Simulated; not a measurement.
**W(NH)2(NH2)2 (WN4H6): a spread of methods and bases**

Aim: run W(NH)2(NH2)2 (WN4H6) under a spread of inputs, and see what each costs and gives.

Method: the settings change from run to run; program: unnamed code, Gaussian basis.

## Step 1: The molecule

The geometry comes from an earlier relaxation with PBE-D4/def2-SVP; it is a stationary point, not always the lowest conformer. W takes a core potential in def2 sets; no spin-orbit term is included.

11 atoms, charge 0, spin multiplicity 1.

Atoms are counted from 1 here; the program's logs count them from 0.

Bond lengths: W1–N2 1.777 Å, W1–N4 1.777 Å, W1–N6 1.973 Å, W1–N9 1.973 Å, N2–H3 1.023 Å, N4–H5 1.023 Å, N6–H7 1.023 Å, N6–H8 1.023 Å, N9–H10 1.023 Å, N9–H11 1.023 Å. Angles: N2–W1–N4 117.4°, N2–W1–N6 106.7°, N2–W1–N9 106.7°, N4–W1–N6 106.7°, N4–W1–N9 106.7°, N6–W1–N9 112.9°, W1–N2–H3 157.0°, W1–N4–H5 157.0°, W1–N6–H7 124.5°, W1–N6–H8 124.5°, H7–N6–H8 110.9°, W1–N9–H10 124.5°, W1–N9–H11 124.5°, H10–N9–H11 110.9°.

## Step 2: B3LYP5/def2-TZVP

This run has charge -1, multiplicity 2.

in.yaml reads:

```yaml
crystal:
  periodic: [false, false, false]
  atoms:
    - {symbol: W, position_ang: [0.174207, -0.000889, 0.123062]}
    - {symbol: N, position_ang: [0.051951, 0.018316, 1.896241]}
    - {symbol: H, position_ang: [0.385538, 0.023660, 2.863763]}
    - {symbol: N, position_ang: [1.804432, -0.027386, -0.584810]}
    - {symbol: H, position_ang: [2.827750, -0.039253, -0.594051]}
    - {symbol: N, position_ang: [-0.696671, 1.647429, -0.521648]}
    - {symbol: H, position_ang: [-0.441897, 2.138077, -1.382600]}
    - {symbol: H, position_ang: [-1.413655, 2.163524, -0.005434]}
    - {symbol: N, position_ang: [-0.735257, -1.640461, -0.489852]}
    - {symbol: H, position_ang: [-1.464672, -2.128801, 0.035838]}
    - {symbol: H, position_ang: [-0.491747, -2.154226, -1.340520]}
basis:
  gaussian: {orbitals: def2-TZVP}
total_charge: -1
magnetization: {spin_polarized: true, initial_magnetization: 1}
hamiltonian: {xc: {name: B3LYP5}}
```

On the command line:

```
dft run in.yaml --threads 4 --pin off --events-out ev --progress --plain --max-ram 3916MiB
```

What it wrote:

```text
Functional definition: B3LYP5
  name "B3LYP5"
  cite "Stephens, Devlin, Chabalowski & Frisch, J. Phys. Chem. 98, 11623 (1994) doi:10.1021/j100096a001"
  cite "Becke, Phys. Rev. A 38, 3098 (1988) doi:10.1103/PhysRevA.38.3098"
  cite "Lee, Yang & Parr, Phys. Rev. B 37, 785 (1988) doi:10.1103/PhysRevB.37.785"
  cite "Vosko, Wilk & Nusair, Can. J. Phys. 58, 1200 (1980) doi:10.1139/p80-159"
  parameter a0 = 0.2
  parameter ax = 0.72
  parameter ac = 0.81
  exchange = (1 - a0 - ax)*slater_x + ax*b88_x + a0*exact_x
  correlation = (1 - ac)*vwn5_c + ac*lyp_c
1277 factors; their error is unknown
mean field evaluation 1: about -7861.9092 eV, gradient 7.6e1 eV
mean field evaluation 2: about -7754.6401 eV, gradient 1.7e2 eV
mean field evaluation 4: about -7881.7009 eV, gradient 2.0e1 eV
mean field evaluation 8: about -7883.6453 eV, gradient 1.3e0 eV
mean field evaluation 16: about -7883.7100 eV, gradient 3.9e-1 eV
mean field evaluation 32: about -7883.7276 eV, gradient 3.9e-5 eV
mean field evaluation 64: about -7883.6360 eV, gradient 1.4e0 eV
mean field evaluation 96: about -7883.7270 eV, gradient 5.6e-2 eV
mean field -7883.72756338 eV, -289.7216441718 hartree, gradient 9.8e-6 eV, S^2 0.752606; 10 other end points of the search recorded, 0 dependent functions left out
reference -7883.72789889 eV, -289.7216565016 hartree; 25, 24 occupied and 175, 176 virtual orbitals, 1277 factors
Total energy: -7883.72789889 eV, -289.7216565016 hartree
```

Run time: 40 s. Hardware: 4 threads of Arm Neoverse V2, shared host; peak memory 0.85 GiB.

⟨S²⟩ 0.753.

## Step 3: RPBE/def2-mTZVPP

This run has atoms shaken by 0.08 Å, a point charge of -1.00 e beside it, D3(BJ) dispersion.

in.yaml reads:

```yaml
crystal:
  periodic: [false, false, false]
  atoms:
    - {symbol: W, position_ang: [0.060005, 0.055175, -0.055138]}
    - {symbol: N, position_ang: [0.020653, 0.100145, 1.881174]}
    - {symbol: H, position_ang: [0.443243, 0.089147, 2.899247]}
    - {symbol: N, position_ang: [1.748766, 0.010207, -0.489913]}
    - {symbol: H, position_ang: [2.833867, -0.189817, -0.536510]}
    - {symbol: N, position_ang: [-0.596905, 1.554819, -0.581334]}
    - {symbol: H, position_ang: [-0.371784, 2.060204, -1.299140]}
    - {symbol: H, position_ang: [-1.321888, 2.129992, -0.051269]}
    - {symbol: N, position_ang: [-0.724337, -1.593921, -0.422365]}
    - {symbol: H, position_ang: [-1.495268, -2.187778, 0.030740]}
    - {symbol: H, position_ang: [-0.577773, -2.171768, -1.416810]}
basis:
  gaussian: {orbitals: def2-mTZVPP, point_charges: [{charge: -1.00, position_ang: [7.697, -0.848, 0.297]}]}
hamiltonian: {xc: {name: RPBE}, dispersion: d3bj}
output: {forces: true}
```

Launched as before.

What it wrote (excerpt; [...] marks lines left out):

```text
Functional definition: RPBE
  name "RPBE"
  cite "Hammer, Hansen & Nørskov, Phys. Rev. B 59, 7413 (1999) doi:10.1103/PhysRevB.59.7413"
  cite "Perdew, Burke & Ernzerhof, Phys. Rev. Lett. 77, 3865 (1996) doi:10.1103/PhysRevLett.77.3865"
[...]
1306 factors; their error is unknown
[...]
mean field -7887.48341554 eV, -289.8596691929 hartree, gradient 4.5e-5 eV, S^2 0.000000; 0 other end points of the search recorded, 0 dependent functions left out
[...]
reference -7887.48345121 eV, -289.8596705035 hartree; 24, 24 occupied and 138, 138 virtual orbitals, 1306 factors
Total energy: -7889.27457804 eV, -289.9254932006 hartree
Atom 0 at     0.060005     0.055175    -0.055138 Å, force     6.417156    -6.682204    11.480326 eV/Å
Atom 1 at     0.020653     0.100145     1.881174 Å, force    -0.373964     0.116293    -1.368765 eV/Å
Atom 2 at     0.443243     0.089147     2.899247 Å, force    -0.586884    -0.002738    -2.911183 eV/Å
Atom 3 at     1.748766     0.010207    -0.489913 Å, force     3.900140    -0.525391    -1.849571 eV/Å
Atom 4 at     2.833867    -0.189817    -0.536510 Å, force    -2.851943     0.559714     0.276179 eV/Å
Atom 5 at    -0.596905     1.554819    -0.581334 Å, force    -7.508681     7.157934     2.174466 eV/Å
Atom 6 at    -0.371784     2.060204    -1.299140 Å, force     1.972197     3.854296    -5.647835 eV/Å
Atom 7 at    -1.321888     2.129992    -0.051269 Å, force     0.968404    -1.091476    -0.621994 eV/Å
Atom 8 at    -0.724337    -1.593921    -0.422365 Å, force    -3.086407    -6.861009    -4.072560 eV/Å
Atom 9 at    -1.495268    -2.187778     0.030740 Å, force     1.399601     1.472382    -0.446375 eV/Å
Atom 10 at    -0.577773    -2.171768    -1.416810 Å, force    -0.220464     1.997180     3.007828 eV/Å
Dipole moment:     0.012175     0.080885    -0.418206 e Å
```

It took 2.1 s on 4 threads of Arm Neoverse V2, shared host.

Largest force 14.752 eV/Å, dipole 2.05 D.

## Step 4: SPW92/def2-mTZVP

Options: coordinates scaled by 1.25, a grid of angular degree 47, a point charge of 2.00 e beside it.

in.yaml reads:

```yaml
crystal:
  periodic: [false, false, false]
  atoms:
    - {symbol: W, position_ang: [0.217759, -0.001112, 0.153828]}
    - {symbol: N, position_ang: [0.064939, 0.022895, 2.370301]}
    - {symbol: H, position_ang: [0.481922, 0.029575, 3.579704]}
    - {symbol: N, position_ang: [2.255540, -0.034233, -0.731012]}
    - {symbol: H, position_ang: [3.534688, -0.049066, -0.742564]}
    - {symbol: N, position_ang: [-0.870839, 2.059286, -0.652060]}
    - {symbol: H, position_ang: [-0.552371, 2.672596, -1.728250]}
    - {symbol: H, position_ang: [-1.767069, 2.704405, -0.006793]}
    - {symbol: N, position_ang: [-0.919071, -2.050576, -0.612315]}
    - {symbol: H, position_ang: [-1.830840, -2.661001, 0.044798]}
    - {symbol: H, position_ang: [-0.614684, -2.692782, -1.675649]}
basis:
  gaussian: {orbitals: def2-mTZVP, final_grid: {core_spheres: 20, valence_spheres: 16, degree: 47}, point_charges: [{charge: 2.00, position_ang: [6.884, -0.463, 0.928]}]}
hamiltonian: {xc: {name: SPW92}}
output: {forces: true}
```

The command is unchanged.

What it wrote (excerpt; [...] marks lines left out):

```text
Functional definition: SPW92
  name "SPW92"
  cite "Dirac, Proc. Camb. Phil. Soc. 26, 376 (1930) doi:10.1017/S0305004100016108"
  cite "Slater, Phys. Rev. 81, 385 (1951) doi:10.1103/PhysRev.81.385"
  cite "Perdew & Wang, Phys. Rev. B 45, 13244 (1992) doi:10.1103/PhysRevB.45.13244"
[...]
1158 factors; their error is unknown
[...]
mean field -7822.52328345 eV, -287.4724283699 hartree, gradient 2.7e-5 eV, S^2 0.000000; 4 other end points of the search recorded, 0 dependent functions left out
[...]
reference -7822.52333220 eV, -287.4724301617 hartree; 24, 24 occupied and 106, 106 virtual orbitals, 1158 factors
Total energy: -7822.52333220 eV, -287.4724301617 hartree
Atom 0 at     0.217759    -0.001112     0.153828 Å, force     2.289421     0.022743     2.449820 eV/Å
Atom 1 at     0.064939     0.022895     2.370301 Å, force     1.702203    -0.066960    -3.404380 eV/Å
Atom 2 at     0.481922     0.029575     3.579704 Å, force    -1.473083    -0.019666    -4.602560 eV/Å
Atom 3 at     2.255540    -0.034233    -0.731012 Å, force    -1.973137     0.004894     2.224943 eV/Å
Atom 4 at     3.534688    -0.049066    -0.742564 Å, force    -4.582684     0.081745     0.334844 eV/Å
Atom 5 at    -0.870839     2.059286    -0.652060 Å, force    -0.138741     0.917128    -0.113159 eV/Å
Atom 6 at    -0.552371     2.672596    -1.728250 Å, force    -1.285804    -2.400284     4.207167 eV/Å
Atom 7 at    -1.767069     2.704405    -0.006793 Å, force     3.518190    -2.506339    -2.524552 eV/Å
Atom 8 at    -0.919071    -2.050576    -0.612315 Å, force    -0.153258    -0.941052    -0.090718 eV/Å
Atom 9 at    -1.830840    -2.661001     0.044798 Å, force     3.575651     2.372947    -2.576477 eV/Å
Atom 10 at    -0.614684    -2.692782    -1.675649 Å, force    -1.241541     2.518737     4.155519 eV/Å
Dipole moment:    -1.066020     0.048309     0.058727 e Å
```

It took 2.4 s on 4 threads of Arm Neoverse V2, shared host.

Largest force 5.015 eV/Å, dipole 5.13 D.

## Step 5: PBE0/def2-mTZVP

Options: atoms shaken by 0.03 Å, D3(BJ) dispersion, high accuracy.

in.yaml reads:

```yaml
crystal:
  periodic: [false, false, false]
  atoms:
    - {symbol: W, position_ang: [0.199694, -0.012475, 0.108333]}
    - {symbol: N, position_ang: [0.064716, 0.018473, 1.895047]}
    - {symbol: H, position_ang: [0.416627, 0.057224, 2.865815]}
    - {symbol: N, position_ang: [1.827939, -0.002391, -0.584525]}
    - {symbol: H, position_ang: [2.856160, -0.070425, -0.634704]}
    - {symbol: N, position_ang: [-0.691307, 1.640176, -0.496303]}
    - {symbol: H, position_ang: [-0.453416, 2.203923, -1.368085]}
    - {symbol: H, position_ang: [-1.440934, 2.119061, -0.008925]}
    - {symbol: N, position_ang: [-0.726325, -1.639563, -0.459191]}
    - {symbol: H, position_ang: [-1.502890, -2.114657, -0.005682]}
    - {symbol: H, position_ang: [-0.498208, -2.190761, -1.332561]}
basis:
  gaussian: {orbitals: def2-mTZVP}
hamiltonian: {xc: {name: PBE0}, dispersion: d3bj}
accuracy: high
scf: {omitted_lower_state_checks: [starts]}
```

The command is unchanged.

What it wrote (excerpt; [...] marks lines left out):

```text
Functional definition: PBE0
  name "PBE0"
  cite "Adamo & Barone, J. Chem. Phys. 110, 6158 (1999) doi:10.1063/1.478522"
  cite "Perdew, Burke & Ernzerhof, Phys. Rev. Lett. 77, 3865 (1996) doi:10.1103/PhysRevLett.77.3865"
  parent pbe
[...]
2644 factors; integrals over basis functions are off by at most 2.8e-8 eV
[...]
mean field -7880.09415187 eV, -289.5881187614 hartree, gradient 6.5e-8 eV, S^2 0.000000; 0 other end points of the search recorded, 0 dependent functions left out
reference -7880.09415523 eV, -289.5881188850 hartree; 24, 24 occupied and 106, 106 virtual orbitals, 2644 factors
Total energy: -7880.32070897 eV, -289.5964445814 hartree
Checks for a lower state left out: starts
```

Wall time 6 s (4 threads of Arm Neoverse V2, shared host); peak memory 0.59 GiB.

## Step 6: The runs in one table

| level | charge | multiplicity | geometry | functions | energy (eV) | time |
| --- | --- | --- | --- | --- | --- | --- |
| B3LYP5/def2-TZVP | -1 | 2 | relaxed | 200 | -7883.728 | 40 s |
| RPBE/def2-mTZVPP | 0 | 1 | shaken, point charge | 162 | -7889.275 | 2.1 s |
| SPW92/def2-mTZVP | 0 | 1 | scaled, point charge | 130 | -7822.523 | 2.4 s |
| PBE0/def2-mTZVP | 0 | 1 | shaken | 130 | -7880.321 | 6 s |

## Step 7: Summary of results

| quantity | value |
| --- | --- |
| runs | 4 |
| quickest | RPBE/def2-mTZVPP, 2.1 s |
| slowest | B3LYP5/def2-TZVP, 40 s |

The runs differ in state or geometry as well as level, so their energies can't be set against each other. B3LYP5/def2-TZVP took 19 times as long as RPBE/def2-mTZVPP. The jobs differ in tasks and options as well as level.
